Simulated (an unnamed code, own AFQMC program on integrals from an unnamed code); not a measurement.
# WC (singlet): quantum Monte Carlo beside coupled cluster at distance W1–C2 = 2.082 Å, def2-SVP

Aim: compute WC (singlet) with auxiliary-field quantum Monte Carlo on the same integrals as coupled cluster, and set the energies side by side.

The runs use the unnamed code, Gaussian basis, and an in-house AFQMC program on its integrals; all values are calculated; def2-SVP, frozen cores.

Plan: PBE (unrestricted); r2SCAN (unrestricted); PBE0 (unrestricted); B3LYP (unrestricted); wB97M-V (unrestricted); B2PLYP (unrestricted); CCSD(T) on RHF; CCSDT(Q) on RHF; Phaseless AFQMC, single-determinant trial on RHF; Free-projection AFQMC, CISD trial on RHF; Phaseless AFQMC, CISD trial on RHF; UHF; CCSD(T) on UHF; Phaseless AFQMC, single-determinant trial on UHF; Phaseless AFQMC, CISD trial on UHF.

31 further runs of the same task are left out: 3 for a known fault of the program, 22 that didn't finish, 6 set aside as unsound or not needed. Runs told in other sessions of the task aren't counted.

### Step 1. The geometry

The geometry derives from a PBE0/def2-TZVP stationary point (not a proven minimum). One bond is set to the value named and the two fragments are kept rigid. No spin-orbit coupling is included. Elements past krypton take def2 core potentials.

2 atoms, charge 0, spin multiplicity 1.

Atoms are counted from 1 here; the program's logs count them from 0.

Bond lengths: W1–C2 2.082 Å.

### Step 2. PBE (unrestricted)

The input, in.yaml:

```yaml
crystal:
  periodic: [false, false, false]
  atoms:
    - {symbol: W, position_ang: [0.000000, 0.000000, 0.000000]}
    - {symbol: C, position_ang: [0.000000, 0.000000, 2.082000]}
basis:
  gaussian: {orbitals: def2-SVP}
magnetization: {spin_polarized: true, initial_magnetization: 0}
hamiltonian: {xc: {name: PBE}}
output: {orbitals: {seedname: orbitals}}
```

Launch:

```console
$ dft run in.yaml --threads 1 --pin off --events-out ev --progress --plain --max-ram 1382MiB
```

What it wrote:

```text
Functional definition: PBE
  name "PBE"
  cite "Perdew, Burke & Ernzerhof, Phys. Rev. Lett. 77, 3865 (1996) doi:10.1103/PhysRevLett.77.3865"
  parent pbe
  parameter kappa = 0.804
  parameter beta = 0.06672455060314922
  exchange = pbe_x(kappa = kappa, mu = beta*pi^2/3)
  correlation = pbe_c(beta = beta)
465 factors; their error is unknown
mean field evaluation 1: about -2829.3132 eV, gradient 6.8e1 eV
mean field evaluation 2: about -2636.9860 eV, gradient 1.2e2 eV
mean field evaluation 4: about -2818.3246 eV, gradient 7.8e1 eV
mean field evaluation 8: about -2852.6348 eV, gradient 1.5e-1 eV
mean field evaluation 16: about -2852.6359 eV, gradient 2.5e-3 eV
mean field evaluation 32: about -2853.3231 eV, gradient 3.2e0 eV
mean field evaluation 64: about -2829.3132 eV, gradient 6.8e1 eV
mean field evaluation 96: about -2853.0602 eV, gradient 4.1e-2 eV
mean field evaluation 128: about -2853.3638 eV, gradient 1.2e0 eV
mean field evaluation 160: about -2851.7295 eV, gradient 1.2e1 eV
mean field evaluation 192: about -2853.0946 eV, gradient 2.2e0 eV
mean field evaluation 224: about -2852.9368 eV, gradient 6.9e-1 eV
mean field -2853.38354150 eV, -104.8599110571 hartree, gradient 9.6e-6 eV, S^2 1.310043; 20 other end points of the search recorded, 0 dependent functions left out
reference -2853.38357493 eV, -104.8599122860 hartree; 10, 10 occupied and 36, 36 virtual orbitals, 465 factors
Total energy: -2853.38357493 eV, -104.8599122860 hartree
```

Run time: 16 s. Hardware: 1 thread of Intel Xeon Platinum 8488C (Sapphire Rapids), shared host.

From the report: ⟨S²⟩ of the determinant 1.310 (pure singlet: 0.00). The determinant of PBE (⟨S²⟩ 1.31) is far from a pure spin state, so its energy mixes those of several spin states; that is harmless only where they are near-degenerate.

### Step 3. r2SCAN (unrestricted)

Edit in.yaml of step 2 so:

```diff
@@ -8,3 +8,2 @@
 magnetization: {spin_polarized: true, initial_magnetization: 0}
-hamiltonian: {xc: {name: PBE}}
-output: {orbitals: {seedname: orbitals}}
+hamiltonian: {xc: {name: r2SCAN}}
```

The command is unchanged.

What it wrote (excerpt; [...] marks lines left out):

```text
Functional definition: r2SCAN
  name "r2SCAN"
  cite "Furness, Kaplan, Ning, Perdew & Sun, J. Phys. Chem. Lett. 11, 8208 (2020) doi:10.1021/acs.jpclett.0c02405"
  cite "Furness, Kaplan, Ning, Perdew & Sun, J. Phys. Chem. Lett. 11, 9248 (2020) doi:10.1021/acs.jpclett.0c03077"
  parent r2scan
[...]
465 factors; their error is unknown
[...]
mean field -2853.69274834 eV, -104.8712741990 hartree, gradient 2.7e-6 eV, S^2 2.659676; 32 other end points of the search recorded, 0 dependent functions left out
reference -2853.69276559 eV, -104.8712748329 hartree; 10, 10 occupied and 36, 36 virtual orbitals, 465 factors
Total energy: -2853.69276559 eV, -104.8712748329 hartree
```

It took 58 s on 1 thread of Intel Xeon Platinum 8488C (Sapphire Rapids), shared host.

From the report: ⟨S²⟩ of the determinant 2.660 (pure singlet: 0.00). The determinant of r2SCAN (⟨S²⟩ 2.66) is far from a pure spin state, so its energy mixes those of several spin states; that is harmless only where they are near-degenerate.

### Step 4. PBE0 (unrestricted)

Edit in.yaml of step 3 so:

```diff
@@ -8,2 +8,3 @@
 magnetization: {spin_polarized: true, initial_magnetization: 0}
-hamiltonian: {xc: {name: r2SCAN}}
+hamiltonian: {xc: {name: PBE0}}
+output: {orbitals: {seedname: orbitals}}
```

The command is unchanged.

What it wrote (excerpt; [...] marks lines left out):

```text
Functional definition: PBE0
  name "PBE0"
  cite "Adamo & Barone, J. Chem. Phys. 110, 6158 (1999) doi:10.1063/1.478522"
  cite "Perdew, Burke & Ernzerhof, Phys. Rev. Lett. 77, 3865 (1996) doi:10.1103/PhysRevLett.77.3865"
  parent pbe
[...]
461 factors; integrals over basis functions are off by at most 1.3e-3 eV
[...]
mean field -2851.45793485 eV, -104.7891463182 hartree, gradient 5.0e-6 eV, S^2 2.626095; 19 other end points of the search recorded, 0 dependent functions left out
reference -2851.45795948 eV, -104.7891472232 hartree; 10, 10 occupied and 36, 36 virtual orbitals, 461 factors
Total energy: -2851.45795948 eV, -104.7891472232 hartree
```

Wall time 17 s (1 thread of Intel Xeon Platinum 8488C (Sapphire Rapids), shared host).

From the report: ⟨S²⟩ of the determinant 2.626 (pure singlet: 0.00). The determinant of PBE0 (⟨S²⟩ 2.63) is far from a pure spin state, so its energy mixes those of several spin states; that is harmless only where they are near-degenerate.

### Step 5. B3LYP (unrestricted)

Edit in.yaml of step 4 so:

```diff
@@ -8,3 +8,2 @@
 magnetization: {spin_polarized: true, initial_magnetization: 0}
-hamiltonian: {xc: {name: PBE0}}
-output: {orbitals: {seedname: orbitals}}
+hamiltonian: {xc: {name: B3LYP}}
```

Same command.

What it wrote (excerpt; [...] marks lines left out):

```text
Functional definition: B3LYP
  name "B3LYP"
  cite "Stephens, Devlin, Chabalowski & Frisch, J. Phys. Chem. 98, 11623 (1994) doi:10.1021/j100096a001"
  cite "Becke, Phys. Rev. A 38, 3098 (1988) doi:10.1103/PhysRevA.38.3098"
  cite "Lee, Yang & Parr, Phys. Rev. B 37, 785 (1988) doi:10.1103/PhysRevB.37.785"
  cite "Vosko, Wilk & Nusair, Can. J. Phys. 58, 1200 (1980) doi:10.1139/p80-159"
[...]
461 factors; integrals over basis functions are off by at most 1.3e-3 eV
[...]
mean field -2853.98145940 eV, -104.8818841347 hartree, gradient 2.6e-6 eV, S^2 1.544647; 25 other end points of the search recorded, 0 dependent functions left out
reference -2853.98164224 eV, -104.8818908539 hartree; 10, 10 occupied and 36, 36 virtual orbitals, 461 factors
Total energy: -2853.98164224 eV, -104.8818908539 hartree
```

Run time: 27 s. Hardware: 1 thread of Intel Xeon Platinum 8488C (Sapphire Rapids), shared host.

From the report: ⟨S²⟩ of the determinant 1.545 (pure singlet: 0.00). The determinant of B3LYP (⟨S²⟩ 1.54) is far from a pure spin state, so its energy mixes those of several spin states; that is harmless only where they are near-degenerate.

### Step 6. wB97M-V (unrestricted)

Edit in.yaml of step 5 so:

```diff
@@ -8,2 +8,3 @@
 magnetization: {spin_polarized: true, initial_magnetization: 0}
-hamiltonian: {xc: {name: B3LYP}}
+hamiltonian: {xc: {name: wB97M-V}}
+output: {orbitals: {seedname: orbitals}}
```

The command is unchanged.

What it wrote (excerpt; [...] marks lines left out):

```text
Functional definition: wB97M-V
  name "wB97M-V"
  cite "Mardirossian & Head-Gordon, J. Chem. Phys. 144, 214110 (2016) doi:10.1063/1.4952647"
  cite "Becke, J. Chem. Phys. 107, 8554 (1997) doi:10.1063/1.475007"
  cite "Vydrov & Van Voorhis, J. Chem. Phys. 133, 244103 (2010) doi:10.1063/1.3521275"
  # Of w^i u^j: cxij and so on, Table III.
[...]
  gx(w, u) = 1 - cx + cx01*u + cx10*w
  gss(w, u) = css00 + css04*u^4 + css10*w + css20*w^2 + css43*w^4*u^3
  gos(w, u) = cos00 + cos10*w + (cos20 + cos21*u)*w^2 + (cos60 + cos61*u)*w^6
[...]
      + integral(e_c_pw_mod_opposite_spin*gos(b97_w_opposite, b97_u_opposite)) + vv10(b, c)
461 factors; integrals over basis functions are off by at most 1.3e-3 eV
105 factors; integrals over basis functions are off by at most 8.6e-4 eV
[...]
mean field -2850.00039232 eV, -104.7355826181 hartree, gradient 9.6e-6 eV, S^2 2.502407; 15 other end points of the search recorded, 0 dependent functions left out
reference -2850.00042760 eV, -104.7355839147 hartree; 10, 10 occupied and 36, 36 virtual orbitals, 461 factors
Total energy: -2850.00042760 eV, -104.7355839147 hartree
```

It took 60 s on 1 thread of Intel Xeon Platinum 8488C (Sapphire Rapids), shared host; peak memory 0.25 GiB.

From the report: ⟨S²⟩ of the determinant 2.502 (pure singlet: 0.00). The determinant of wB97M-V (⟨S²⟩ 2.50) is far from a pure spin state, so its energy mixes those of several spin states; that is harmless only where they are near-degenerate.

### Step 7. B2PLYP (unrestricted)

Edit in.yaml of step 6 so:

```diff
@@ -8,3 +8,3 @@
 magnetization: {spin_polarized: true, initial_magnetization: 0}
-hamiltonian: {xc: {name: wB97M-V}}
-output: {orbitals: {seedname: orbitals}}
+hamiltonian: {xc: {name: B2PLYP}}
+correlation: {electrons: outside_noble_gas}
```

The command is unchanged.

What it wrote (excerpt; [...] marks lines left out):

```text
Functional definition: B2PLYP
  name "B2PLYP"
  cite "Grimme, J. Chem. Phys. 124, 034108 (2006) doi:10.1063/1.2148954"
  cite "Becke, Phys. Rev. A 38, 3098 (1988) doi:10.1103/PhysRevA.38.3098"
  cite "Lee, Yang & Parr, Phys. Rev. B 37, 785 (1988) doi:10.1103/PhysRevB.37.785"
[...]
461 factors; integrals over basis functions are off by at most 1.3e-3 eV
[...]
mean field -2844.52696619 eV, -104.5344379177 hartree, gradient 2.1e-6 eV, S^2 2.950591; 20 other end points of the search recorded, 0 dependent functions left out
5 core orbitals not correlated: weight in the atoms' cores, before any rotation towards them, 0.999 or more for the frozen orbitals, at most 0.001 for the correlated occupied ones
reference -2844.52707732 eV, -104.5344420017 hartree; 5, 5 occupied and 36, 36 virtual orbitals, 461 factors
second order -6.34269772 eV of doubles, -0.00000000 eV of singles
Total energy: -2846.23960570 eV, -104.5973762590 hartree
```

Wall time 21 s (1 thread of Intel Xeon Platinum 8488C (Sapphire Rapids), shared host).

From the report: ⟨S²⟩ of the determinant 2.951 (pure singlet: 0.00). The determinant of B2PLYP (⟨S²⟩ 2.95) is far from a pure spin state, so its energy mixes those of several spin states; that is harmless only where they are near-degenerate.

### Step 8. CCSD(T) on RHF

The input, in.yaml:

```yaml
crystal:
  periodic: [false, false, false]
  atoms:
    - {symbol: W, position_ang: [0.000000, 0.000000, 0.000000]}
    - {symbol: C, position_ang: [0.000000, 0.000000, 2.082000]}
basis:
  gaussian: {orbitals: def2-SVP}
magnetization: {spin_polarized: false}
correlation: {method: ccsd_t, electrons: outside_noble_gas, hamiltonian_folder: ham}
```

Same command.

What it wrote (excerpt; [...] marks lines left out):

```text
Functional definition: HF
  name "HF"
  cite "Fock, Z. Phys. 61, 126 (1930) doi:10.1007/BF01340294"
  parent pbe
[...]
461 factors; integrals over basis functions are off by at most 1.3e-3 eV
[...]
mean field -2826.35107946 eV, -103.8664864006 hartree, gradient 7.4e-6 eV, S^2 0.000000; 25 other end points of the search recorded, 0 dependent functions left out; unrestricted orbitals would lower it
[...]
determinant -2826.35107946 eV, -103.8664864006 hartree, with singles and doubles -2834.96900033 eV, -104.1831891512 hartree
determinant -2826.30521002 eV, -103.8648007298 hartree, with singles and doubles -2835.00923219 eV, -104.1846676448 hartree
determinant -2825.73919711 eV, -103.8440001392 hartree, with singles and doubles -2833.12780862 eV, -104.1155266037 hartree
[...]
determinant -2821.31289389 eV, -103.6813364959 hartree, with singles and doubles -2828.25419925 eV, -103.9364247628 hartree
determinant -2826.35107946 eV, -103.8664864006 hartree, with singles and doubles -2835.02204227 eV, -104.1851384066 hartree
determinant -2826.30521002 eV, -103.8648007298 hartree, with singles and doubles -2835.04758703 eV, -104.1860771592 hartree
unrestricted determinant -2830.44264136 eV, -104.0168485272 hartree, S^2 3.4408
5 core orbitals not correlated: weight in the atoms' cores, before any rotation towards them, 0.998 or more for the frozen orbitals, at most 0.001 for the correlated occupied ones
reference -2826.30521002 eV, -103.8648007298 hartree; 5, 5 occupied and 36, 36 virtual orbitals, 461 factors
second order -8.26296169 eV of doubles, -0.00000000 eV of singles
cycle   1  -8.74237438 eV  change    2.6e-6 eV  update   2.2e-6
perturbative correction -1.04078105 eV, -0.0382479982 hartree
Total energy: -2836.08836546 eV, -104.2243250608 hartree
```

It took 9 s on 1 thread of Intel Xeon Platinum 8488C (Sapphire Rapids), shared host.

From the report: correlation -9.7832 eV; T1 0.114; largest double amplitude 0.23.

This run also writes the integrals to the folder ham.

### Step 9. CCSDT(Q) on RHF

Edit in.yaml of step 8 so:

```diff
@@ -8,2 +8,2 @@
 magnetization: {spin_polarized: false}
-correlation: {method: ccsd_t, electrons: outside_noble_gas, hamiltonian_folder: ham}
+correlation: {method: ccsdt_q, electrons: outside_noble_gas}
```

Same command.

What it wrote (excerpt; [...] marks lines left out):

```text
Functional definition: HF
  name "HF"
  cite "Fock, Z. Phys. 61, 126 (1930) doi:10.1007/BF01340294"
  parent pbe
[...]
846 factors; integrals over basis functions are off by at most 9.5e-8 eV
[...]
mean field -2826.35111427 eV, -103.8664876798 hartree, gradient 2.7e-6 eV, S^2 0.000000; 21 other end points of the search recorded, 0 dependent functions left out; unrestricted orbitals would lower it
[...]
determinant -2826.35111427 eV, -103.8664876798 hartree, with singles and doubles -2834.96903759 eV, -104.1831905204 hartree
determinant -2826.30524834 eV, -103.8648021380 hartree, with singles and doubles -2835.00926894 eV, -104.1846689953 hartree
determinant -2825.73922490 eV, -103.8440011602 hartree, with singles and doubles -2833.12786134 eV, -104.1155285413 hartree
[...]
determinant -2821.31293041 eV, -103.6813378380 hartree, with singles and doubles -2828.25424017 eV, -103.9364262669 hartree
determinant -2826.35111427 eV, -103.8664876798 hartree, with singles and doubles -2835.02208002 eV, -104.1851397936 hartree
determinant -2826.30524834 eV, -103.8648021380 hartree, with singles and doubles -2835.04762456 eV, -104.1860785384 hartree
[...]
unrestricted determinant -2830.44266843 eV, -104.0168495219 hartree, S^2 3.4408
5 core orbitals not correlated: weight in the atoms' cores, before any rotation towards them, 0.998 or more for the frozen orbitals, at most 0.001 for the correlated occupied ones
reference -2826.30524834 eV, -103.8648021380 hartree; 5, 5 occupied and 36, 36 virtual orbitals, 846 factors
second order -8.26300153 eV of doubles, -0.00000000 eV of singles
cycle   1  -7.02085251 eV  change     1.2e0 eV  update   3.3e-1
[...]
cycle  31  -9.78136969 eV  change    6.0e-7 eV  update   4.8e-7
perturbative correction -0.36520006 eV, -0.0134208546 hartree
Total energy: -2836.45181809 eV, -104.2376816986 hartree
```

It took 18 s on 1 thread of Intel Xeon Platinum 8488C (Sapphire Rapids), shared host.

From the report: correlation -10.1466 eV; T1 0.117; largest double amplitude 0.37.

### Step 10. Phaseless AFQMC, single-determinant trial on RHF

It reads the integrals that the CCSD(T) run on this determinant wrote.

Launch:

```console
$ afqmc ham --method phaseless --trial hf --walkers 120 --populations 1 --least-time 40 --time-step 0.005 --steps-per-block 20 --equilibration-blocks 160 --max-blocks 600 --target-error 0.00114 --factor-cut 1e-05 --seed 4157 --taylor-order 6
```

What it wrote:

```text
orbitals 41  electrons 5 5  factors 333 of 461
reference energy -103.86480073 Eh
CCSD correlation -0.32127606 Eh in 18 cycles, weight of the determinant in the CISD state 0.5946
energy of the start -103.864801 Eh
 block  time / (1/Eh)  mean weight  energy / Eh
     1     0.100  1.0008  -103.912298
     2     0.200  1.0021  -103.950384
     3     0.300  1.0028  -103.979589
     4     0.400  1.0003  -104.000470
     5     0.500  1.0004  -104.020406
     6     0.600  1.0007  -104.039045
     7     0.700  1.0017  -104.044817
     8     0.800  1.0003  -104.056059
     9     0.900  1.0003  -104.062407
    10     1.000  0.9993  -104.075410
    20     2.000  1.0003  -104.137867
    39     3.900  1.0005  -104.173721
    58     5.800  0.9966  -104.167997
    77     7.700  0.9988  -104.215510
    96     9.600  1.0013  -104.242654
   115    11.500  1.0004  -104.209976
   134    13.400  0.9991  -104.172412
   153    15.300  0.9999  -104.245635
   172    17.200  0.9994  -104.160380
   191    19.100  0.9969  -104.186613
   210    21.000  1.0002  -104.169399
   229    22.900  0.9963  -104.223604
   248    24.800  1.0012  -104.149785
   267    26.700  1.0010  -104.264798
   286    28.600  1.0000  -104.184804
   305    30.500  1.0000  -104.210490
   324    32.400  0.9973  -104.175001
   343    34.300  1.0039  -104.244116
   362    36.200  1.0002  -104.199447
   381    38.100  1.0013  -104.198680
   400    40.000  1.0024  -104.350824
   419    41.900  1.0009  -104.213196
   438    43.800  0.9990  -104.140866
   457    45.700  1.0007  -104.186127
   476    47.600  1.0007  -104.191351
   495    49.500  1.0002  -104.177059
   514    51.400  0.9991  -104.152052
   533    53.300  1.0031  -104.195432
   552    55.200  0.9983  -104.221819
   571    57.100  0.9999  -104.168955
   590    59.000  1.0015  -104.118223
   609    60.900  1.0000  -104.188168
   628    62.800  1.0033  -104.162189
   647    64.700  1.0000  -104.217423
   666    66.600  0.9992  -104.188915
   685    68.500  0.9982  -104.196497
   704    70.400  0.9994  -104.144067
   723    72.300  1.0041  -104.223114
   742    74.200  1.0012  -104.172681
blocks merged  error / Eh  count
     1  0.001999  600
     2  0.002696  300
     4  0.003436  150
     8  0.004325  75
    16  0.005183  37
    32  0.005787  18
    64  0.006959  9
energy -104.207043 +/- 0.005787 Eh
```

Energy -2835.6181 ± 0.1575 eV. The run doesn't count as converged. Caveats: constraint bias not in the error; error above the target. The error still grows with block length (0.1410 to 0.1894 eV), so the bar may be too small.

### Step 11. Free-projection AFQMC, CISD trial on RHF

It reads the integrals that the CCSD(T) run on this determinant wrote.

Launch:

```console
$ afqmc ham --method free --trial cisd --walkers 60 --time-step 0.03 --max-blocks 80 --target-error 0.00038 --factor-cut 1e-05 --seed 8185 --times 0,0.21,0.42,0.81,1.2,1.8,2.4,3 --taylor-order 8
```

What it wrote:

```text
orbitals 41  electrons 5 5  factors 333 of 461
reference energy -103.86480073 Eh
CCSD correlation -0.32127606 Eh in 18 cycles, weight of the determinant in the CISD state 0.5946
repeat  energy at the last time / Eh  error
    10  -104.220488  0.007532
    20  -104.215690  0.005921
    30  -104.220609  0.005856
    40  -104.221242  0.005012
    50  -104.226024  0.004674
    60  -104.224266  0.004216
    70  -104.222128  0.005672
    80  -104.222660  0.005154
time / (1/Eh)  energy / Eh  error  mean overlap
  0.00  -104.183450  0.001775  1.6764
  0.21  -104.193796  0.001672  1.6788
  0.42  -104.201461  0.001647  1.6810
  0.81  -104.209218  0.001663  1.6895
  1.20  -104.211775  0.001933  1.7338
  1.80  -104.217564  0.002514  1.7651
  2.40  -104.221184  0.002922  1.7991
  3.00  -104.222660  0.005154  1.8190
energy -104.222660 +/- 0.005154 Eh
```

Energy -2836.0431 ± 0.1402 eV. The run doesn't count as converged. Caveats: remainder of the start not in the error; error above the target.

[end of part 1 of 2]
